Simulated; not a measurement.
# AlN: interstitial N

Aim: put interstitial N into a supercell of AlN, relax it, and see where its spin, its levels and any extra charge sit.

Computed with an electronic-structure code (DFT PBE, scalar-relativistic, plane waves, PAW, unless a step's input says otherwise).

### Step 1. The system as given

It takes space group F-43m (No. 216, cubic). The conventional cell has a = 4.368 Å, b = 4.368 Å, c = 4.368 Å, α = 90.00°, β = 90.00°, γ = 90.00°. Al (site symmetry -43m) has 4 N at 1.89 Å as nearest neighbours. Around N (site symmetry -43m) lie 4 Al at 1.89 Å.

As a file:

```cif
data_structure
_symmetry_space_group_name_H-M 'F-43m'
_symmetry_Int_Tables_number 216
_cell_length_a 4.3680
_cell_length_b 4.3680
_cell_length_c 4.3680
_cell_angle_alpha 90.000
_cell_angle_beta 90.000
_cell_angle_gamma 90.000
_cell_volume 83.34
loop_
_atom_site_label
_atom_site_type_symbol
_atom_site_symmetry_multiplicity
_atom_site_Wyckoff_symbol
_atom_site_fract_x
_atom_site_fract_y
_atom_site_fract_z
_atom_site_occupancy
Al1 Al 4 a 0.00000 0.00000 0.00000 1
N1 N 4 d 0.25000 0.25000 0.75000 1
```

The runs take a perfect supercell of 54 atoms; the defect goes to fractional position (0.083, 0.083, 0.417).

### Step 2. The perfect supercell

input.yaml reads:

```yaml
crystal:
  lattice:
    - [0.0, 6.551981, 6.551981]
    - [6.551981, 0.0, 6.551981]
    - [6.551981, 6.551981, 0.0]
  atoms:
    - { symbol: Al, position: [0.0, 0.0, 0.0] }
    - { symbol: Al, position: [0.0, 0.0, 0.333333] }
    - { symbol: Al, position: [0.0, 0.0, 0.666667] }
    - { symbol: Al, position: [0.0, 0.333333, 0.0] }
    - { symbol: Al, position: [0.0, 0.333333, 0.333333] }
    - { symbol: Al, position: [0.0, 0.333333, 0.666667] }
    - { symbol: Al, position: [0.0, 0.666667, 0.0] }
    - { symbol: Al, position: [0.0, 0.666667, 0.333333] }
    - { symbol: Al, position: [0.0, 0.666667, 0.666667] }
    - { symbol: Al, position: [0.333333, 0.0, 0.0] }
    - { symbol: Al, position: [0.333333, 0.0, 0.333333] }
    - { symbol: Al, position: [0.333333, 0.0, 0.666667] }
    - { symbol: Al, position: [0.333333, 0.333333, 0.0] }
    - { symbol: Al, position: [0.333333, 0.333333, 0.333333] }
    - { symbol: Al, position: [0.333333, 0.333333, 0.666667] }
    - { symbol: Al, position: [0.333333, 0.666667, 0.0] }
    - { symbol: Al, position: [0.333333, 0.666667, 0.333333] }
    - { symbol: Al, position: [0.333333, 0.666667, 0.666667] }
    - { symbol: Al, position: [0.666667, 0.0, 0.0] }
    - { symbol: Al, position: [0.666667, 0.0, 0.333333] }
    - { symbol: Al, position: [0.666667, 0.0, 0.666667] }
    - { symbol: Al, position: [0.666667, 0.333333, 0.0] }
    - { symbol: Al, position: [0.666667, 0.333333, 0.333333] }
    - { symbol: Al, position: [0.666667, 0.333333, 0.666667] }
    - { symbol: Al, position: [0.666667, 0.666667, 0.0] }
    - { symbol: Al, position: [0.666667, 0.666667, 0.333333] }
    - { symbol: Al, position: [0.666667, 0.666667, 0.666667] }
    - { symbol: "N", position: [0.25, 0.25, 0.25] }
    - { symbol: "N", position: [0.25, 0.25, 0.583333] }
    - { symbol: "N", position: [0.25, 0.25, 0.916667] }
    - { symbol: "N", position: [0.25, 0.583333, 0.25] }
    - { symbol: "N", position: [0.25, 0.583333, 0.583333] }
    - { symbol: "N", position: [0.25, 0.583333, 0.916667] }
    - { symbol: "N", position: [0.25, 0.916667, 0.25] }
    - { symbol: "N", position: [0.25, 0.916667, 0.583333] }
    - { symbol: "N", position: [0.25, 0.916667, 0.916667] }
    - { symbol: "N", position: [0.583333, 0.25, 0.25] }
    - { symbol: "N", position: [0.583333, 0.25, 0.583333] }
    - { symbol: "N", position: [0.583333, 0.25, 0.916667] }
    - { symbol: "N", position: [0.583333, 0.583333, 0.25] }
    - { symbol: "N", position: [0.583333, 0.583333, 0.583333] }
    - { symbol: "N", position: [0.583333, 0.583333, 0.916667] }
    - { symbol: "N", position: [0.583333, 0.916667, 0.25] }
    - { symbol: "N", position: [0.583333, 0.916667, 0.583333] }
    - { symbol: "N", position: [0.583333, 0.916667, 0.916667] }
    - { symbol: "N", position: [0.916667, 0.25, 0.25] }
    - { symbol: "N", position: [0.916667, 0.25, 0.583333] }
    - { symbol: "N", position: [0.916667, 0.25, 0.916667] }
    - { symbol: "N", position: [0.916667, 0.583333, 0.25] }
    - { symbol: "N", position: [0.916667, 0.583333, 0.583333] }
    - { symbol: "N", position: [0.916667, 0.583333, 0.916667] }
    - { symbol: "N", position: [0.916667, 0.916667, 0.25] }
    - { symbol: "N", position: [0.916667, 0.916667, 0.583333] }
    - { symbol: "N", position: [0.916667, 0.916667, 0.916667] }
basis:
  ecutwfc: 420
  fft_grid_basis: typed
kpoints:
  mp_grid: { grid: [2, 2, 2] }
hamiltonian:
  xc: pbe
  pseudopotentials: { kind: paw }
scf:
  occupations: { method: gaussian, width: 0.05 }
output:
  forces: true
  stress: false
  eigenvalues: true
  bader: false
  write_density: true
  volumetric_format: npy
```

Launch:

```
dft run input.yaml --threads 4 --pin off --max-ram 10240MiB --backend cpu --events-out ev --progress --plain --runs-dir out
```

Standard output (excerpt; [...] marks lines left out):

```text
Warning: the atoms were moved onto the symmetric positions of the space group found under crystal.symmetry.tolerance 1.0e-5 (fractional; no operation is sought that the atoms, as they stand in a round, miss by more than twice it, and no atom is moved by as much as it), and the run uses [...]
Warning: RAYON_NUM_THREADS=4 ignored (pool sized by the plan → 4); use --threads N
[...]
Pseudopotentials: kind: paw
Pseudopotential: Al, paw, valence charge 3, recommended cutoff 420 eV (normal), Al.paw
Pseudopotential: N, paw, valence charge 5, recommended cutoff 420 eV (normal), N.paw
Functional definition: PBE
[...]
Crystal: 54 atoms, lattice volume = 562.533 Å³
Basis set: ecut = 420 eV, 10969 PW (Γ), exchange–correlation on 128×128×128 points (8 copies of the dense FFT grid, shifted against one another)
[...]
k-points: 3 of 8
[...]
SCF iter   1: F=—  HF=-24953.442007 eV  |F-HF|=—  |Δ(HF+E_count)|=         —  Δρ=7.39e-4  dr2=9.72e-4  ethr=1.77e-3  ⟨swp⟩=5.0  Hψ=1990  notcnv=0  defer=85
[...]
SCF iter   6: F=-24953.444190 eV  HF=-24953.444190 eV  |F-HF|=8.96e-9  |Δ(HF+E_count)|=   5.88e-8  Δρ=2.33e-6  dr2=1.89e-8  ethr=4.63e-11  ⟨swp⟩=7.7  Hψ=1372  notcnv=0
[...]
SCF converged after 6 iterations
Free energy (F): -24953.444190 eV
[...]
E sigma→0 (E₀):  -24953.444190 eV
Fermi energy:    8.634988 eV
[...]
--- Forces (eV/Å), atoms counted from 1 ---
  atom   1  Al     0.00000000     0.00000000     0.00000000
  atom   2  Al     0.00000000     0.00000000     0.00000000
  atom   3  Al    -0.00000000     0.00000000     0.00000000
  atom   4  Al    -0.00000000     0.00000000     0.00000000
  atom   5  Al    -0.00000000     0.00000000     0.00000000
  atom   6  Al    -0.00000000     0.00000000     0.00000000
  atom   7  Al     0.00000000     0.00000000    -0.00000000
  atom   8  Al    -0.00000000     0.00000000     0.00000000
[...]
--- Band table (eV) ---
[...]
```

Run time: 2.7 s. Hardware: 4 threads of Arm Neoverse V2, shared host; peak memory 1.6 GiB.

### Step 3. Relaxing the defect cell


Changes to input.yaml since step 2:

```diff
@@ -7,6 +7,6 @@
     - { symbol: Al, position: [0.0, 0.0, 0.0] }
-    - { symbol: Al, position: [0.0, 0.0, 0.333333] }
-    - { symbol: Al, position: [0.0, 0.0, 0.666667] }
+    - { symbol: Al, position: [-0.0040712982, -0.0010584702, 0.3369410859], spin: 0.5 }
+    - { symbol: Al, position: [0.0026878767, 0.0025062439, 0.6627763145], spin: 0.5 }
     - { symbol: Al, position: [0.0, 0.333333, 0.0] }
-    - { symbol: Al, position: [0.0, 0.333333, 0.333333] }
+    - { symbol: Al, position: [0.0035223279, 0.3354185852, 0.3337633361], spin: 0.5 }
     - { symbol: Al, position: [0.0, 0.333333, 0.666667] }
@@ -16,3 +16,3 @@
     - { symbol: Al, position: [0.333333, 0.0, 0.0] }
-    - { symbol: Al, position: [0.333333, 0.0, 0.333333] }
+    - { symbol: Al, position: [0.3315873184, -0.0009604432, 0.3347718878], spin: 0.5 }
     - { symbol: Al, position: [0.333333, 0.0, 0.666667] }
@@ -33,3 +33,3 @@
     - { symbol: Al, position: [0.666667, 0.666667, 0.666667] }
-    - { symbol: "N", position: [0.25, 0.25, 0.25] }
+    - { symbol: "N", position: [0.2523604869, 0.2502022835, 0.2483817038] }
     - { symbol: "N", position: [0.25, 0.25, 0.583333] }
@@ -39,4 +39,4 @@
     - { symbol: "N", position: [0.25, 0.583333, 0.916667] }
-    - { symbol: "N", position: [0.25, 0.916667, 0.25] }
-    - { symbol: "N", position: [0.25, 0.916667, 0.583333] }
+    - { symbol: "N", position: [0.2456810514, 0.9119671752, 0.2555319624] }
+    - { symbol: "N", position: [0.2533221403, 0.9173209483, 0.5777667422] }
     - { symbol: "N", position: [0.25, 0.916667, 0.916667] }
@@ -51,4 +51,4 @@
     - { symbol: "N", position: [0.583333, 0.916667, 0.916667] }
-    - { symbol: "N", position: [0.916667, 0.25, 0.25] }
-    - { symbol: "N", position: [0.916667, 0.25, 0.583333] }
+    - { symbol: "N", position: [0.9197117224, 0.2432603034, 0.2505294504] }
+    - { symbol: "N", position: [0.9119747081, 0.2518612711, 0.5828281514] }
     - { symbol: "N", position: [0.916667, 0.25, 0.916667] }
@@ -58,4 +58,7 @@
     - { symbol: "N", position: [0.916667, 0.916667, 0.25] }
-    - { symbol: "N", position: [0.916667, 0.916667, 0.583333] }
+    - { symbol: "N", position: [0.9130197173, 0.9148447737, 0.5880962497] }
     - { symbol: "N", position: [0.916667, 0.916667, 0.916667] }
+    - { symbol: "N", position: [0.0852175784, 0.0864156616, 0.4130490544], spin: 0.5 }
+magnetization:
+  spin_polarized: true
 basis:
@@ -73,5 +76,10 @@
   stress: false
-  eigenvalues: true
+  eigenvalues: false
   bader: false
-  write_density: true
+  write_density: false
   volumetric_format: npy
+  populations: true
+relax:
+  adjacent_minimum: "off"
+  max_steps: 30
+  f_tol: 0.05
```

Launch:

```
dft run input.yaml --threads 4 --pin off --max-ram 10240MiB --backend cpu --events-out ev --progress --plain --runs-dir out
```

Standard output:

```text
settings of this run that can trade accuracy for cost: output.eigenvalues: false. Do not mix this run's numbers with those of runs without the same settings; the input reference describes each key
Warning: RAYON_NUM_THREADS=4 ignored (pool sized by the plan → 4); use --threads N
Engine: dft, aarch64-unknown-linux-gnu
[... 4 set-up lines as earlier in the session ...]
  parameter kappa = 0.804
  parameter beta = 0.06672455060314922
  exchange = pbe_x(kappa = kappa, mu = beta*pi^2/3)
  correlation = pbe_c(beta = beta)
Crystal: 55 atoms, lattice volume = 562.533 Å³
Basis set: ecut = 420 eV, 10969 PW (Γ), exchange–correlation on 128×128×128 points (8 copies of the dense FFT grid, shifted against one another)
Bands: 167, of which v1, the nominal top of the filled ones, is band 111 counted from 1 (110 counted from 0)
Symmetry: 1 space group operations
Space group: P1 (ITA 1), of the structure as read, at distance tolerance 8.3e-5 Å
Magnetic group: BNS 1.1 (UNI 1), of the structure as read, at distance tolerance 8.3e-5 Å
k-points: 8
Non-local potential: Al, projectors of the file, l = 0: 2, l = 1: 2, l = 2: 1
Non-local potential: N, projectors of the file, l = 0: 2, l = 1: 2, l = 2: 1
PAW form: soft (Blöchl's): semilocal exchange-correlation on the pseudo side does not see the compensation charge
PAW one-centre angular grid: Al, 110 points (default); XC on 64 Gauss nodes
PAW one-centre angular grid: N, 110 points (default); XC on 64 Gauss nodes
Initial density: superposition of atomic densities (chi_scale 0.1, normalization cell, long waves kept (reshape's long-wave potential 0.16 eV rms))
Starting moments: Σ|m| = 2.5 μB on 5 of 55 sites
Initial wavefunctions: pseudopotential atomic-orbital guess
Functional: x = pbe(κ = 0.804, μ = 0.2195149727645171), c = pbe(β = 0.06672455060314922)
SCF iter   1: F=—  HF=-25366.739301 eV  |F-HF|=—  |Δ(HF+E_count)|=         —  Δρ=7.28e-2 (↑7.28e-2 ↓6.88e-2)  dr2=1.32e2  dr2_m=1.03e0  M=2.753 μB ∫|m|=2.836 μB  β_m=0.30  ethr=3.10e-3  ⟨swp⟩=5.6  Hψ=10771  notcnv=0  defer=400
preconditioner: auto → Kerker (q_TF=auto, 2.335 Å⁻¹)  [metal: Δε(μ)=0.031 eV  Ē_g=14.359 eV  σ=0.050 eV  W_gap=0.34  n_scr=112 (ndim 8)  ℏωp=23.3 eV  f_vac=0.000  D(μ)=9.49/eV (n_scr^D=58)]
spin=Collinear: Kerker preconditioning applied to the charge; magnetization (m = ρ↑ − ρ↓) channel mixes plain (no charge-response kernel on spin).
SCF iter   2: F=—  HF=-25340.438711 eV  |F-HF|=—  |Δ(HF+E_count)|=    2.63e1  Δρ=4.17e-2 (↑4.17e-2 ↓3.78e-2)  dr2=4.22e1  dr2_m=6.12e-1  M=3.000 μB ∫|m|=3.064 μB  β_m=0.30  ethr=3.10e-3  ⟨swp⟩=2.1  Hψ=4999  notcnv=0  defer=760
preconditioner: auto → Resta (q_TF=auto, 2.335 Å⁻¹)  ε∞=3.8  [insulator: Δε(μ)=0.234 eV  Ē_g=13.826 eV  σ=0.050 eV  W_gap=1.00  n_scr=112 (ndim 8)  ℏωp=23.3 eV  f_vac=0.000  D(μ)=0.02/eV (n_scr^D=0)  ε∞_Penn≈3.8]
spin=Collinear: Resta preconditioning applied to the charge; magnetization (m = ρ↑ − ρ↓) channel mixes plain (no charge-response kernel on spin).
SCF iter   3: F=—  HF=-25329.201480 eV  |F-HF|=—  |Δ(HF+E_count)|=    1.12e1  Δρ=1.89e-2 (↑1.89e-2 ↓1.89e-2)  dr2=3.68e0  dr2_m=2.51e-1  M=3.000 μB ∫|m|=3.053 μB  β_m=0.30  ethr=3.10e-3  ⟨swp⟩=3.0  Hψ=3894  notcnv=0  defer=760
SCF iter   4: F=—  HF=-25328.746126 eV  |F-HF|=—  |Δ(HF+E_count)|=   4.55e-1  Δρ=7.73e-3 (↑6.19e-3 ↓7.73e-3)  dr2=2.71e-1  dr2_m=1.52e-1  M=3.000 μB ∫|m|=3.049 μB  β_m=0.30  ethr=1.66e-3  ⟨swp⟩=2.0  Hψ=3206  notcnv=0  defer=786
SCF iter   5: F=—  HF=-25328.838425 eV  |F-HF|=—  |Δ(HF+E_count)|=   9.23e-2  Δρ=4.62e-3 (↑4.01e-3 ↓4.62e-3)  dr2=2.16e-2  dr2_m=8.60e-2  M=3.000 μB ∫|m|=3.049 μB  β_m=0.30  ethr=1.22e-4  ⟨swp⟩=2.4  Hψ=3425  notcnv=0  defer=786
[... 126 lines left out ...]
    - { symbol: N, position: [0.2585919485461815, 0.25854162373019574, 0.2413847786733695] }
    - { symbol: N, position: [0.25016961213421585, 0.2500877508526601, 0.5836188496176498] }
    - { symbol: N, position: [0.2501842371465007, 0.2500882422500759, 0.9161109395781157] }
    - { symbol: N, position: [0.24955837255502722, 0.5833021554905347, 0.25030773096764436] }
    - { symbol: N, position: [0.25016533249527406, 0.5825841140444199, 0.5836300879773146] }
    - { symbol: N, position: [0.24958183037693227, 0.5833315475246982, 0.9167683959327273] }
    - { symbol: N, position: [0.25857832932190217, 0.907941285276906, 0.24141276498630804] }
    - { symbol: N, position: [0.2585880420010064, 0.9080082951291725, 0.5918605696598477] }
    - { symbol: N, position: [0.24958122414011097, 0.9168001991551622, 0.9167692417172065] }
    - { symbol: N, position: [0.5833730748678478, 0.24949688039109433, 0.2503047938065413] }
    - { symbol: N, position: [0.582664896203428, 0.2500809278279104, 0.5836349017643738] }
    - { symbol: N, position: [0.5833910717479135, 0.2495229088332206, 0.9167719012302973] }
    - { symbol: N, position: [0.5833685961503032, 0.5832950054847958, 0.25032167117392234] }
    - { symbol: N, position: [0.5833863800023192, 0.5833279033395381, 0.5829634504255039] }
    - { symbol: N, position: [0.5833025849318536, 0.5832204318999488, 0.9167403909663969] }
    - { symbol: N, position: [0.5845862869432157, 0.9161680574851734, 0.24956915969054538] }
    - { symbol: N, position: [0.5833648097445169, 0.9167974582311397, 0.5829735079220014] }
    - { symbol: N, position: [0.583372469013158, 0.9167962412085565, 0.9167955884389914] }
    - { symbol: N, position: [0.908008944149344, 0.2585165450844204, 0.24141290541412774] }
    - { symbol: N, position: [0.9080393380304466, 0.2585591409311318, 0.5918821607285902] }
    - { symbol: N, position: [0.9168748269790171, 0.24951351212877848, 0.9167789356033897] }
    - { symbol: N, position: [0.916194978184903, 0.5845884963820154, 0.24955003486050065] }
    - { symbol: N, position: [0.916873940007423, 0.5833051619388586, 0.5829667531271056] }
    - { symbol: N, position: [0.9168822090066638, 0.5832965246478937, 0.9167956109364166] }
    - { symbol: N, position: [0.9162062569743457, 0.916170805926487, 0.2495589482926428] }
    - { symbol: N, position: [0.9080120537152908, 0.9079471851906596, 0.5919290815767564] }
    - { symbol: N, position: [0.9162591817549313, 0.9162136733808, 0.9178340593280243] }
    - { symbol: N, position: [0.08335233955090979, 0.08342122807350857, 0.4164517774809975] }
--- Löwdin populations: 55 sites ---
  site symbol       q [e]    m [muB]
     0     Al      1.9172     0.0003
     1     Al      1.9098    -0.0189
     2     Al      1.9097    -0.0188
     3     Al      1.9221     0.0055
     4     Al      1.9097    -0.0189
     5     Al      1.9222     0.0055
     6     Al      1.9172     0.0003
     7     Al      1.9172     0.0003
     8     Al      1.9221     0.0055
     9     Al      1.9220     0.0055
    10     Al      1.9097    -0.0189
    11     Al      1.9221     0.0055
    12     Al      1.9220     0.0056
    13     Al      1.9222     0.0056
    14     Al      1.9278     0.0003
    15     Al      1.9149    -0.0008
    16     Al      1.9222     0.0056
    17     Al      1.9221     0.0056
    18     Al      1.9172     0.0003
    19     Al      1.9172     0.0003
    20     Al      1.9221     0.0055
    21     Al      1.9148    -0.0008
    22     Al      1.9222     0.0056
    23     Al      1.9221     0.0056
    24     Al      1.9149    -0.0008
    25     Al      1.9171     0.0003
    26     Al      1.9149    -0.0008
    27      N      5.9397     0.2178
    28      N      6.0166     0.0019
    29      N      6.0167     0.0019
    30      N      6.0178     0.0133
    31      N      6.0166     0.0019
    32      N      6.0179     0.0132
    33      N      5.9400     0.2169
    34      N      5.9407     0.2155
    35      N      6.0179     0.0132
    36      N      6.0178     0.0133
    37      N      6.0166     0.0019
    38      N      6.0179     0.0133
    39      N      6.0178     0.0133
    40      N      6.0179     0.0132
    41      N      6.0143    -0.0007
    42      N      6.0160     0.0038
    43      N      6.0179     0.0132
    44      N      6.0178     0.0132
    45      N      5.9397     0.2177
    46      N      5.9404     0.2162
    47      N      6.0179     0.0133
    48      N      6.0161     0.0038
    49      N      6.0179     0.0132
    50      N      6.0178     0.0132
    51      N      6.0160     0.0038
    52      N      5.9409     0.2153
    53      N      6.0159     0.0038
    54      N      5.5041     1.4862
  spilling = 0.007695 (of n_electrons = 221.000000)
settings of this run that can trade accuracy for cost: output.eigenvalues: false. Do not mix this run's numbers with those of runs without the same settings; the input reference describes each key
```

Run time: 82 s. Hardware: 4 threads of Arm Neoverse V2, shared host; peak memory 2.8 GiB.

```tsv
step	energy from step 1 (eV)	largest force component (eV/Å)
1	0.000	3.111
2	-0.731	1.519
3	-0.978	0.082
4	-0.980	0.012
```

(Part 1 of 3 ends here.)
